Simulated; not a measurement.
# SrCrO3 (Pm-3m): from the listed cell to zero pressure, part 2 of 4

Where does the pressure of SrCrO3 (Pm-3m) vanish?

DFT PBE+U (U_eff = 3.7 eV on Cr 3d), scalar-relativistic, plane waves, PAW.

## 3. The same volume, run 2

The input, input.yaml:

```yaml
crystal:
  lattice:
    - [3.893204, 0.0, 0.0]
    - [0.0, 3.893204, 0.0]
    - [0.0, 0.0, 3.893204]
  atoms:
    - { symbol: Sr, position: [0.5, 0.5, 0.5] }
    - { symbol: Cr, position: [0.0, 0.0, 0.0], spin: 2.0 }
    - { symbol: O, position: [0.5, 0.0, 0.0] }
    - { symbol: O, position: [0.0, 0.5, 0.0] }
    - { symbol: O, position: [0.0, 0.0, 0.5] }
basis:
  ecutwfc: 300
  ecutrho_ratio: 4
kpoints:
  mp_grid: { grid: [6, 6, 6] }
hamiltonian:
  xc: pbe
  hubbard: { sites: [{ species: Cr, l: d, u_eff: 3.7 }] }
scf:
  occupations: { method: gaussian, width: 0.05 }
  lower_state_search: "off"
output:
  forces: true
  stress: true
  eigenvalues: true
  populations: true
  hubbard: { sites: [{ species: Cr, l: d }] }
magnetization:
  spin_polarized: true
checkpoint:
  read: start.run
  write: ck
  compress: false
  write_wavefunctions: false
  write_every: 100000
```

start.run holds the state that an earlier run reached from these same starting moments.

The run is started by

```bash
$ dft run input.yaml --threads 2 --pin off --max-ram 5120MiB --backend cpu --events-out ev --progress --plain --runs-dir out
```

Standard output:

```text
Warning: basis.ecutwfc = 300 eV is below the records' recommended 420 eV, and the density's cutoff is lower with it unless basis.ecutrho_ratio is high enough to keep the records' density cutoff: compare with a run at a higher cutoff
Warning: basis.ecutrho_ratio = 4 (ecutrho = 1200 eV) is below the records' recommended 1680 eV
Warning: RAYON_NUM_THREADS=2 ignored (pool sized by the plan → 2); use --threads N
Sr: projections on atomic orbitals take those of the free atom [Ar 3d10] 4s2 4p6 5s2, of charge +0.00 (hamiltonian.pseudopotentials.projection_atoms); the dataset's partial waves leave at most 2.8e-6 of an orbital's norm unspanned inside its sphere
Cr: projections on atomic orbitals take those of the free atom [Ne] 3s2 3p6 3d5 4s1, of charge +0.00 (hamiltonian.pseudopotentials.projection_atoms); the dataset's partial waves leave at most 7.0e-7 of an orbital's norm unspanned inside its sphere
O: projections on atomic orbitals take those of the free atom [He] 2s2 2p4, of charge +0.00 (hamiltonian.pseudopotentials.projection_atoms); the dataset's partial waves leave at most 1.9e-8 of an orbital's norm unspanned inside its sphere
Engine: dft, aarch64-unknown-linux-gnu
Pseudopotentials: kind: paw
Pseudopotential: Sr, paw, valence charge 10, recommended cutoff 420 eV (normal), Sr.paw
Pseudopotential: Cr, paw, valence charge 14, recommended cutoff 420 eV (normal), Cr.paw
Pseudopotential: O, paw, valence charge 6, recommended cutoff 420 eV (normal), O.paw
Functional definition: PBE
  parameter kappa = 0.804
  parameter beta = 0.06672455060314922
  exchange = pbe_x(kappa = kappa, mu = beta*pi^2/3)
  correlation = pbe_c(beta = beta)
Crystal: 5 atoms, lattice volume = 59.009 Å³
Basis set: ecut = 300 eV, 739 PW (Γ), exchange–correlation on 48×48×48 points (8 copies of the dense FFT grid, shifted against one another)
Bands: 27, of which v1, the nominal top of the filled ones, is band 21 counted from 1 (20 counted from 0)
Symmetry: 48 space group operations
Space group: Pm-3m (ITA 221), of the structure as read, at distance tolerance 3.9e-5 Å
Magnetic group: BNS 221.92 (UNI 1594), of the structure as read, at distance tolerance 3.9e-5 Å
k-points: 20 of 216
Non-local potential: Sr, projectors of the file, l = 0: 3, l = 1: 2, l = 2: 2
Non-local potential: Cr, projectors of the file, l = 0: 3, l = 1: 2, l = 2: 3, l = 3: 1
Non-local potential: O, projectors of the file, l = 0: 2, l = 1: 2, l = 2: 1
PAW form: soft (Blöchl's): semilocal exchange-correlation on the pseudo side does not see the compensation charge
PAW one-centre angular grid: Sr, 110 points (default); XC on 64 Gauss nodes
PAW one-centre angular grid: Cr, 590 points (default); XC on 64 Gauss nodes
PAW one-centre angular grid: O, 110 points (default); XC on 64 Gauss nodes
Initial density: read from a saved state, or passed on in memory by an earlier SCF of this step, an earlier step, the calling program or the single point that the run made first
Stability of the state it starts from, as read at its close in the collinear treatment: not read negative (Ritz values of 1 − χ₀K, real part plus size of imaginary part, from 0.69 to 0.77, by its mixing steps under the symmetry group of the SCF that read it); its run was given moments
Starting moments: Σ|m| = 2 μB on 1 of 5 sites; this step starts from the density that it was given
Initial wavefunctions: pseudopotential atomic-orbital guess
Functional: x = pbe(κ = 0.804, μ = 0.2195149727645171), c = pbe(β = 0.06672455060314922)
iter 1 solved again at ethr=6.78e-6 eV; its pass at ethr=3.10e-3 eV (dr2=2.85e-3 eV) is discarded
SCF iter   1: F=—  HF=-8623.729442 eV  |F-HF|=—  |Δ(HF+E_count)|=         —  Δρ=1.78e-3 (↑1.78e-3 ↓4.24e-4)  dr2=2.46e-3  dr2_m=2.54e-4  M=2.000 μB ∫|m|=2.870 μB  β_m=0.30  ethr=6.78e-6  ⟨swp⟩=2.7  Hψ=6923  notcnv=0
preconditioner: auto → Kerker (q_TF=auto, 2.578 Å⁻¹)  [metal: Δε(μ)=0.004 eV  Ē_g=12.316 eV  σ=0.050 eV  W_gap=0.05  n_scr=18 (ndim 8)  ℏωp=27.3 eV  f_vac=0.000  D(μ)=5.03/eV (n_scr^D=56)]
spin=Collinear: Kerker preconditioning applied to the charge; magnetization (m = ρ↑ − ρ↓) channel mixes plain (no charge-response kernel on spin).
SCF iter   2: F=—  HF=-8623.729314 eV  |F-HF|=—  |Δ(HF+E_count)|=   1.28e-4  Δρ=8.44e-4 (↑8.44e-4 ↓2.78e-4)  dr2=2.17e-4  dr2_m=6.86e-5  M=2.000 μB ∫|m|=2.857 μB  β_m=0.30  ethr=5.85e-6  ⟨swp⟩=1.4  Hψ=1142  notcnv=0
SCF iter   3: F=—  HF=-8623.729364 eV  |F-HF|=—  |Δ(HF+E_count)|=   4.97e-5  Δρ=6.29e-4 (↑6.29e-4 ↓1.07e-4)  dr2=6.98e-5  dr2_m=4.55e-5  M=2.000 μB ∫|m|=2.860 μB  β_m=0.60  ethr=5.16e-7  ⟨swp⟩=2.5  Hψ=1698  notcnv=0
SCF iter   4: F=—  HF=-8623.729471 eV  |F-HF|=—  |Δ(HF+E_count)|=   1.07e-4  Δρ=2.54e-4 (↑2.54e-4 ↓1.14e-4)  dr2=2.28e-5  dr2_m=7.77e-6  M=2.000 μB ∫|m|=2.859 μB  β_m=0.60  ethr=1.66e-7  ⟨swp⟩=1.9  Hψ=1649  notcnv=0
SCF iter   5: F=—  HF=-8623.729488 eV  |F-HF|=—  |Δ(HF+E_count)|=   1.75e-5  Δρ=5.06e-5 (↑5.06e-5 ↓3.77e-5)  dr2=4.19e-7  dr2_m=8.40e-7  M=2.000 μB ∫|m|=2.860 μB  β_m=0.80  ethr=5.43e-8  ⟨swp⟩=2.3  Hψ=1723  notcnv=0
SCF iter   6: F=—  HF=-8623.729490 eV  |F-HF|=—  |Δ(HF+E_count)|=   1.64e-6  Δρ=4.94e-5 (↑4.94e-5 ↓5.81e-6)  dr2=1.71e-6  dr2_m=2.96e-7  M=2.000 μB ∫|m|=2.861 μB  β_m=0.80  ethr=2.38e-10  ⟨swp⟩=6.0  Hψ=4522  notcnv=0
SCF iter   7: F=-8623.729489 eV  HF=-8623.729489 eV  |F-HF|=2.07e-9  |Δ(HF+E_count)|=   1.46e-7  Δρ=3.39e-6 (↑2.33e-6 ↓3.39e-6)  dr2=2.34e-9  dr2_m=4.01e-9  M=2.000 μB ∫|m|=2.861 μB  ethr=2.38e-10  ⟨swp⟩=2.2  Hψ=3850  notcnv=0
SCF 1 converged in 7 iterations: F = -8623.729489 eV  dr2 = 2.34e-9
SCF converged after 7 iterations
Magnetization: 2.0000 μB (22.0000 up, 20.0000 down)
Absolute magnetization: 2.8609 μB (∫|ρ↑−ρ↓|, with the PAW one-centre terms)
Spin contamination: 0.2860 ħ² per cell (⟨S²⟩ above its minimum at these occupations)
Per-site moments (μB) at R_I (Å): [(0.0013890303403934962, 1.135575766438819), (2.0000000275822782, 0.802973325), (-0.13056696205496035, 0.802973325), (-0.13056696205495974, 0.802973325), (-0.13056696205495982, 0.802973325)]
Free energy (F): -8623.729489 eV
Harris-Foulkes:  -8623.729489 eV  (|F-HF|=2.07e-9)
Internal energy: -8623.723614 eV  (E = F + TS)
E sigma→0 (E₀):  -8623.726552 eV
Entropy (-TS):   -0.005875 eV (-1.175 meV/atom)
Fermi energy:    10.029050 eV
--- Per-component energies (eV) ---
  E_band       = -292.364957
  E_kinetic    = 1119.743580
  E_local      = -3224.483110  (includes V_loc(G=0)·N_el)
  E_nonlocal   = 416.986603
  E_hartree    = 1204.911888
  E_xc         = -537.561895
  E_vxc        = -626.809702  (∫ρ·V_xc dr)
  E_hubbard    = 2.906800  (on-site DFT+U / exact-exchange correction)
  E_vhub       = -2.219611  (the Hubbard potential's part of the band-sum identity)
  E_paw        = -4361.252430  (= ΣΔE_a)
  E_vpaw       = -385.438662  (= ΣTr[D̂ρ^β])
  E_aug_tail   = 0.032206  (compensation charges beyond the density's cutoff)
  E_ewald      = -3245.007256
  E_smearing   = -0.005875  (= −TS)
  E_closure    = 0.000000  (closes the sum)
  Σ components = -8623.729489   (vs F -8623.729489, Δ=0.00e0)
--- Forces (eV/Å), atoms counted from 1 ---
  atom   1  Sr     0.00000000     0.00000000     0.00000000
  atom   2  Cr    -0.00000000    -0.00000000     0.00000000
  atom   3  O      0.00000000    -0.00000000     0.00000000
  atom   4  O      0.00000000    -0.00000000     0.00000000
  atom   5  O      0.00000000     0.00000000     0.00000000
  max |Σ_I F_I| component: 4.02e-29 eV/Å
--- Stress (GPa, compression-positive) ---
       -4.109965       0.000000       0.000000
        0.000000      -4.109965       0.000000
        0.000000       0.000000      -4.109965
  P = ⅓ Tr σ = -4.1100 GPa (-41.100 kbar)
--- Band table (eV; the first three rows and the last of 40) ---
  k-point 0 ↑: bands = ["-63.3577", "-34.6157", "-34.6157", "-34.6157", "-22.7351", "-7.8296", "-6.5026", "-6.5026", "-4.7300", "-4.7300", "-4.7300", "6.4667", "6.4667", "6.4667", "7.1861", "7.1861", "7.1861", "8.7780", "8.7780", "8.7780", "9.5105", "9.5105", "9.5105", "11.1838", "11.1838", "15.4507", "15.4507"]
[... 3 lines left out ...]
Occupation matrices written to <dir>
--- Löwdin populations: 5 sites ---
  site symbol       q [e]    m [muB]
     0     Sr      8.2611     0.0213
     1     Cr     12.7493     2.3825
     2      O      6.8836    -0.1538
     3      O      6.8836    -0.1538
     4      O      6.8836    -0.1538
  spilling = 0.008067 (of n_electrons = 42.000000)
--- Occupation matrices: 1 shell (run DFT+U table (all-electron-ortho-atomic); ε = 3.76e-3) ---
  Cr1 d_3D: site group Oh (m-3m)
  Cr1 d_3D up     Tr n = 3.3563  λ = 0.372 0.372 0.871 0.871 0.871  [2× z2 0.50 (Eg 1.00) Eg(1.00) | 3× xz 0.33 (T2g 1.00) T2g(1.00)]
  Cr1 d_3D dn     Tr n = 0.9860  λ = 0.139 0.139 0.139 0.284 0.284  [3× xz 0.33 (T2g 1.00) T2g(1.00) | 2× z2 0.50 (Eg 1.00) Eg(1.00)]
  Tr n, λ and their labels are of the run-group-symmetrised matrices; stabiliser: 48 of 96 elements of G0×{1,Θ} (closed), max defect 1.6e-15 at τ = 8.0e-4
```

It took 2.5 s on 2 threads of Arm Neoverse V1, shared host; peak memory 0.34 GiB.

This gives: volume 11.802 Å³/atom, pressure -4.11 GPa, a metal on this mesh, moments in the atoms' spheres Cr 2.00; O -0.13 μB.

## 4. Volume adjusted, run 3

The input, input.yaml:

```yaml
crystal:
  lattice:
    - [3.8573165845, 0.0, 0.0]
    - [0.0, 3.8573165845, 0.0]
    - [0.0, 0.0, 3.8573165845]
  atoms:
    - { symbol: Sr, position: [0.5, 0.5, 0.5] }
    - { symbol: Cr, position: [0.0, 0.0, 0.0], spin: 2.2 }
    - { symbol: O, position: [0.5, 0.0, 0.0] }
    - { symbol: O, position: [0.0, 0.5, 0.0] }
    - { symbol: O, position: [0.0, 0.0, 0.5] }
basis:
  ecutwfc: 300
  ecutrho_ratio: 4
kpoints:
  mp_grid: { grid: [6, 6, 6] }
hamiltonian:
  xc: pbe
  hubbard:
    sites:
      - { species: Cr, l: d, u_eff: 3.7, starting_ns: start.occupation_matrices }
    ns_hold: { iters: 6 }
scf:
  occupations: { method: gaussian, width: 0.05 }
  lower_state_search: "off"
output:
  forces: true
  stress: true
  eigenvalues: true
  populations: true
  hubbard: { sites: [{ species: Cr, l: d }] }
magnetization:
  spin_polarized: true
```

start.occupation_matrices holds the open shells' occupation matrices from the neighbouring geometry.

The run is started by

```bash
$ dft run input.yaml --threads 2 --pin off --max-ram 5120MiB --backend cpu --events-out ev --progress --plain --runs-dir out
```

Standard output:

```text
Warning: basis.ecutwfc = 300 eV is below the records' recommended 420 eV, and the density's cutoff is lower with it unless basis.ecutrho_ratio is high enough to keep the records' density cutoff: compare with a run at a higher cutoff
Warning: basis.ecutrho_ratio = 4 (ecutrho = 1200 eV) is below the records' recommended 1680 eV
Warning: RAYON_NUM_THREADS=2 ignored (pool sized by the plan → 2); use --threads N
Sr: projections on atomic orbitals take those of the free atom [Ar 3d10] 4s2 4p6 5s2, of charge +0.00 (hamiltonian.pseudopotentials.projection_atoms); the dataset's partial waves leave at most 2.8e-6 of an orbital's norm unspanned inside its sphere
Cr: projections on atomic orbitals take those of the free atom [Ne] 3s2 3p6 3d5 4s1, of charge +0.00 (hamiltonian.pseudopotentials.projection_atoms); the dataset's partial waves leave at most 7.0e-7 of an orbital's norm unspanned inside its sphere
O: projections on atomic orbitals take those of the free atom [He] 2s2 2p4, of charge +0.00 (hamiltonian.pseudopotentials.projection_atoms); the dataset's partial waves leave at most 1.9e-8 of an orbital's norm unspanned inside its sphere
hamiltonian.hubbard.sites[].starting_ns: atoms 1 take their starting occupation matrices from start.occupation_matrices, whose run converged (SHA-256 )
[... 10 set-up lines as earlier in the session ...]
Crystal: 5 atoms, lattice volume = 57.393 Å³
Basis set: ecut = 300 eV, 691 PW (Γ), exchange–correlation on 48×48×48 points (8 copies of the dense FFT grid, shifted against one another)
Bands: 28, of which v1, the nominal top of the filled ones, is band 21 counted from 1 (20 counted from 0)
[... 2 set-up lines as earlier in the session ...]
Magnetic group: BNS 221.92 (UNI 1594), of the structure as read, at distance tolerance 3.9e-5 Å
k-points: 20 of 216
[... 8 set-up lines as earlier in the session ...]
Starting moments: Σ|m| = 2.2 μB on 1 of 5 sites
[... 2 set-up lines as earlier in the session ...]
SCF iter   1: F=—  HF=-8625.445241 eV  |F-HF|=—  |Δ(HF+E_count)|=         —  Δρ=7.09e-2 (↑7.09e-2 ↓4.84e-2)  dr2=9.28e0  dr2_m=2.56e-1  M=2.000 μB ∫|m|=2.219 μB  β_m=0.30  ethr=3.10e-3  ⟨swp⟩=6.8  Hψ=5280  notcnv=0
preconditioner: auto → Kerker (q_TF=auto, 2.590 Å⁻¹)  [metal: Δε(μ)=0.021 eV  Ē_g=13.706 eV  σ=0.050 eV  W_gap=0.23  n_scr=18 (ndim 8)  ℏωp=27.7 eV  f_vac=0.000  D(μ)=3.64/eV (n_scr^D=32)]
spin=Collinear: Kerker preconditioning applied to the charge; magnetization (m = ρ↑ − ρ↓) channel mixes plain (no charge-response kernel on spin).
SCF iter   2: F=—  HF=-8624.196816 eV  |F-HF|=—  |Δ(HF+E_count)|=    1.25e0  Δρ=3.32e-2 (↑3.32e-2 ↓3.05e-2)  dr2=2.56e0  dr2_m=9.33e-2  M=2.000 μB ∫|m|=2.398 μB  β_m=1.00  ethr=3.10e-3  ⟨swp⟩=2.4  Hψ=2453  notcnv=0  defer=79
preconditioner: auto → Resta (q_TF=auto, 2.590 Å⁻¹)  ε∞=5.5  [insulator: Δε(μ)=0.065 eV  Ē_g=13.083 eV  σ=0.050 eV  W_gap=0.55  n_scr=18 (ndim 8)  ℏωp=27.7 eV  f_vac=0.000  D(μ)=2.13/eV (n_scr^D=18)  ε∞_Penn≈5.5]
spin=Collinear: Resta preconditioning applied to the charge; magnetization (m = ρ↑ − ρ↓) channel mixes plain (no charge-response kernel on spin).
SCF iter   3: F=—  HF=-8623.855580 eV  |F-HF|=—  |Δ(HF+E_count)|=   3.41e-1  Δρ=2.15e-2 (↑2.15e-2 ↓1.45e-2)  dr2=5.33e-1  dr2_m=3.88e-2  M=2.000 μB ∫|m|=2.653 μB  β_m=1.00  ethr=3.10e-3  ⟨swp⟩=3.3  Hψ=2125  notcnv=0  defer=83
SCF iter   4: F=—  HF=-8623.745599 eV  |F-HF|=—  |Δ(HF+E_count)|=   1.10e-1  Δρ=1.20e-2 (↑1.20e-2 ↓9.56e-3)  dr2=3.47e-1  dr2_m=2.34e-3  M=2.000 μB ∫|m|=2.619 μB  β_m=0.30  ethr=1.27e-3  ⟨swp⟩=3.1  Hψ=2172  notcnv=0  defer=83
SCF iter   5: F=—  HF=-8623.919333 eV  |F-HF|=—  |Δ(HF+E_count)|=   1.74e-1  Δρ=4.09e-2 (↑4.09e-2 ↓1.58e-2)  dr2=1.93e0  dr2_m=8.79e-2  M=2.077 μB ∫|m|=2.963 μB  β_m=1.00  ethr=8.26e-4  ⟨swp⟩=2.9  Hψ=2206  notcnv=0  defer=84
SCF iter   6: F=—  HF=-8623.760715 eV  |F-HF|=—  |Δ(HF+E_count)|=   1.59e-1  Δρ=1.94e-2 (↑1.94e-2 ↓2.84e-3)  dr2=2.33e-1  dr2_m=4.67e-2  M=2.000 μB ∫|m|=2.677 μB  β_m=0.30  ethr=8.26e-4  ⟨swp⟩=2.7  Hψ=2431  notcnv=0  defer=89
SCF iter   7: F=—  HF=-8623.742625 eV  |F-HF|=—  |Δ(HF+E_count)|=   1.81e-2  Δρ=4.10e-3 (↑2.69e-3 ↓4.10e-3)  dr2=3.65e-3  dr2_m=5.31e-3  M=2.000 μB ∫|m|=2.766 μB  β_m=1.00  ethr=5.54e-4  ⟨swp⟩=2.1  Hψ=1458  notcnv=0  defer=88
Mixer restart at iter 7: flushing history
SCF iter   8: F=—  HF=-8623.755782 eV  |F-HF|=—  |Δ(HF+E_count)|=         —  Δρ=9.12e-4 (↑5.28e-4 ↓9.12e-4)  dr2=9.75e-4  dr2_m=2.81e-5  M=2.000 μB ∫|m|=2.759 μB  β_m=0.30  ethr=8.70e-6  ⟨swp⟩=2.3  Hψ=1839  notcnv=0  defer=88
SCF iter   9: F=—  HF=-8623.758072 eV  |F-HF|=—  |Δ(HF+E_count)|=   2.29e-3  Δρ=6.40e-4 (↑6.40e-4 ↓2.92e-4)  dr2=1.15e-4  dr2_m=9.62e-5  M=2.000 μB ∫|m|=2.751 μB  β_m=0.30  ethr=2.32e-6  ⟨swp⟩=2.4  Hψ=1784  notcnv=0  defer=88
Mixer restart at iter 9: flushing history
spin-set hold released at iteration 9 (site moments contracting): the magnetisation degrees of freedom join the quasi-Newton model from the next iteration; the mixer history was flushed
SCF iter  10: F=—  HF=-8623.759274 eV  |F-HF|=—  |Δ(HF+E_count)|=   1.20e-3  Δρ=3.14e-4 (↑2.85e-4 ↓3.14e-4)  dr2=1.64e-5  dr2_m=3.78e-5  M=2.000 μB ∫|m|=2.752 μB  β_m=0.62  ethr=2.73e-7  ⟨swp⟩=1.7  Hψ=1207  notcnv=0  defer=88
SCF iter  11: F=—  HF=-8623.760588 eV  |F-HF|=—  |Δ(HF+E_count)|=   1.31e-3  Δρ=9.08e-4 (↑9.08e-4 ↓2.99e-4)  dr2=8.02e-4  dr2_m=5.46e-5  M=2.000 μB ∫|m|=2.744 μB  β_m=0.46  ethr=3.90e-8  ⟨swp⟩=2.1  Hψ=1955  notcnv=0  defer=88
SCF iter  12: F=—  HF=-8623.760499 eV  |F-HF|=—  |Δ(HF+E_count)|=   8.93e-5  Δρ=8.38e-5 (↑8.38e-5 ↓7.44e-5)  dr2=1.09e-6  dr2_m=2.98e-6  M=2.000 μB ∫|m|=2.748 μB  β_m=0.73  ethr=3.90e-8  ⟨swp⟩=2.1  Hψ=1890  notcnv=0  defer=88
SCF iter  13: F=—  HF=-8623.760503 eV  |F-HF|=—  |Δ(HF+E_count)|=   4.76e-6  Δρ=6.22e-5 (↑6.22e-5 ↓2.90e-5)  dr2=9.79e-7  dr2_m=1.01e-6  M=2.000 μB ∫|m|=2.747 μB  β_m=0.86  ethr=2.61e-9  ⟨swp⟩=2.0  Hψ=1642  notcnv=0  defer=88
iter 14 did not close the SCF: its close was put off for a magnetic moment that had not settled (scf_convergence_deferred on its scf_iter line)
SCF iter  14: F=-8623.760504 eV  HF=-8623.760504 eV  |F-HF|=1.03e-8  |Δ(HF+E_count)|=   1.00e-6  Δρ=9.67e-6 (↑9.67e-6 ↓3.96e-6)  dr2=2.57e-8  dr2_m=2.18e-8  M=2.000 μB ∫|m|=2.746 μB  β_m=0.93  ethr=2.38e-10  ⟨swp⟩=9.0  Hψ=5423  notcnv=0
SCF iter  15: F=-8623.760504 eV  HF=-8623.760504 eV  |F-HF|=2.38e-9  |Δ(HF+E_count)|=   1.14e-8  Δρ=2.40e-6 (↑2.40e-6 ↓2.02e-6)  dr2=3.55e-9  dr2_m=1.37e-9  M=2.000 μB ∫|m|=2.746 μB  ethr=6.12e-11  ⟨swp⟩=2.0  Hψ=3294  notcnv=0
SCF 1 converged in 15 iterations: F = -8623.760504 eV  dr2 = 3.55e-9
SCF converged after 15 iterations
Magnetization: 2.0000 μB (22.0000 up, 20.0000 down)
Absolute magnetization: 2.7458 μB (∫|ρ↑−ρ↓|, with the PAW one-centre terms)
Spin contamination: 0.2457 ħ² per cell (⟨S²⟩ above its minimum at these occupations)
Per-site moments (μB) at R_I (Å): [(0.0008124627702120045, 1.1251080695593538), (1.9441294663546274, 0.795571545553125), (-0.11277440389400328, 0.795571545553125), (-0.11277440389400316, 0.795571545553125), (-0.11277440389400298, 0.795571545553125)]
Free energy (F): -8623.760504 eV
Harris-Foulkes:  -8623.760504 eV  (|F-HF|=2.38e-9)
Internal energy: -8623.755271 eV  (E = F + TS)
E sigma→0 (E₀):  -8623.757888 eV
Entropy (-TS):   -0.005233 eV (-1.047 meV/atom)
Fermi energy:    10.499679 eV
--- Per-component energies (eV) ---
  E_band       = -276.277860
  E_kinetic    = 1122.327660
  E_local      = -3182.364723  (includes V_loc(G=0)·N_el)
  E_nonlocal   = 417.202978
  E_hartree    = 1191.088080
  E_xc         = -538.349292
  E_vxc        = -627.902735  (∫ρ·V_xc dr)
  E_hubbard    = 2.978019  (on-site DFT+U / exact-exchange correction)
  E_vhub       = -2.101861  (the Hubbard potential's part of the band-sum identity)
  E_paw        = -4361.470438  (= ΣΔE_a)
  E_vpaw       = -385.649183  (= ΣTr[D̂ρ^β])
  E_aug_tail   = 0.030358  (compensation charges beyond the density's cutoff)
  E_ewald      = -3275.197914
  E_smearing   = -0.005233  (= −TS)
  E_closure    = 0.000000  (closes the sum)
  Σ components = -8623.760504   (vs F -8623.760504, Δ=0.00e0)
--- Specified on-site occupations, and those of the state reported ---
  electrons in the specified blocks: 4.3422 specified, 4.3556 found
  site 1 (l=d) ↑: largest change of an orbital's occupation 0.0079; electrons 3.3563 specified, 3.3352 found; spectral distance 0.0139
  site 1 (l=d) ↓: largest change of an orbital's occupation 0.0075; electrons 0.9860 specified, 1.0204 found; spectral distance 0.0155
--- Forces (eV/Å), atoms counted from 1 ---
  atom   1  Sr     0.00000000    -0.00000000    -0.00000000
  atom   2  Cr    -0.00000000     0.00000000     0.00000000
  atom   3  O     -0.00000000    -0.00000000     0.00000000
  atom   4  O      0.00000000     0.00000000     0.00000000
  atom   5  O      0.00000000    -0.00000000     0.00000000
  max |Σ_I F_I| component: 3.04e-29 eV/Å
--- Stress (GPa, compression-positive) ---
       -0.291845       0.000000       0.000000
        0.000000      -0.291845       0.000000
        0.000000       0.000000      -0.291845
  P = ⅓ Tr σ = -0.2918 GPa (-2.918 kbar)
--- Band table (eV; the first three rows and the last of 40) ---
  k-point 0 ↑: bands = ["-62.9186", "-34.1791", "-34.1791", "-34.1791", "-22.2442", "-7.5622", "-6.1907", "-6.1907", "-4.2499", "-4.2499", "-4.2499", "6.8123", "6.8123", "6.8123", "7.6407", "7.6407", "7.6407", "9.1728", "9.1728", "9.1728", "9.8999", "9.8999", "9.8999", "11.7285", "11.7285", "15.8872", "15.8872", "16.8312"]
  k-point 1 ↑: bands = ["-62.9185", "-34.1812", "-34.1771", "-34.1771", "-22.2369", "-7.5604", "-6.2663", "-6.1799", "-4.2365", "-4.2365", "-4.0752", "6.4230", "6.7255", "6.7255", "7.3665", "7.3665", "7.6737", "8.9241", "9.0635", "9.4156", "9.4156", "10.0348", "10.0348", "11.7360", "12.6236", "16.3437", "16.3737", "17.4851"]
  k-point 2 ↑: bands = ["-62.9181", "-34.1859", "-34.1792", "-34.1792", "-22.2226", "-7.6078", "-6.2997", "-6.1611", "-4.2100", "-4.2100", "-3.7905", "5.6546", "6.4963", "6.4963", "6.9863", "6.9863", "7.6860", "8.1438", "8.5051", "9.4573", "9.4573", "10.5066", "10.5066", "11.7278", "13.6576", "17.3441", "17.3990", "18.6128"]
  k-point 19 ↓: bands = ["-60.4329", "-31.7654", "-31.7654", "-31.7654", "-22.1707", "-6.3944", "-6.3944", "-6.3944", "-4.5238", "-4.5238", "-4.5238", "4.7210", "6.0951", "6.0951", "6.7953", "6.7953", "6.7953", "10.1814", "10.1814", "10.1814", "14.7112", "14.7112", "14.7112", "17.0771", "17.0771", "17.4860", "17.4860", "17.4860"]
Occupation matrices written to <dir>
--- Löwdin populations: 5 sites ---
  site symbol       q [e]    m [muB]
     0     Sr      8.2560     0.0201
     1     Cr     12.7602     2.3260
     2      O      6.8817    -0.1336
     3      O      6.8817    -0.1336
     4      O      6.8817    -0.1336
  spilling = 0.008060 (of n_electrons = 42.000000)
--- Occupation matrices: 1 shell (run DFT+U table (all-electron-ortho-atomic); ε = 1.30e-3) ---
  Cr1 d_3D: site group Oh (m-3m)
  Cr1 d_3D up     Tr n = 3.3352  λ = 0.373 0.373 0.863 0.863 0.863  [2× z2 0.50 (Eg 1.00) Eg(1.00) | 3× xz 0.33 (T2g 1.00) T2g(1.00)]
  Cr1 d_3D dn     Tr n = 1.0204  λ = 0.146 0.146 0.146 0.292 0.292  [3× xz 0.33 (T2g 1.00) T2g(1.00) | 2× z2 0.50 (Eg 1.00) Eg(1.00)]
  specified occupation → Cr1 d_3D up: matrix, ‖Δ‖_F = 0.0139, Tr Δ = +0.0211, displaced = 0.0133, d_λ = 0.0139; orbital distance = 0.0000
  specified occupation → Cr1 d_3D dn: matrix, ‖Δ‖_F = 0.0155, Tr Δ = -0.0345, displaced = 0.0172, d_λ = 0.0155; orbital distance = 0.0000
  Tr n, λ and their labels are of the run-group-symmetrised matrices; stabiliser: 48 of 96 elements of G0×{1,Θ} (closed), max defect 1.6e-15 at τ = 2.8e-4
```

It took 3.4 s on 2 threads of Arm Neoverse V1, shared host; peak memory 0.34 GiB.

Result: volume 11.479 Å³/atom, pressure -0.29 GPa, no gap, moments in the atoms' spheres Cr 1.94; O -0.11 μB.

[end of part 2 of 4]
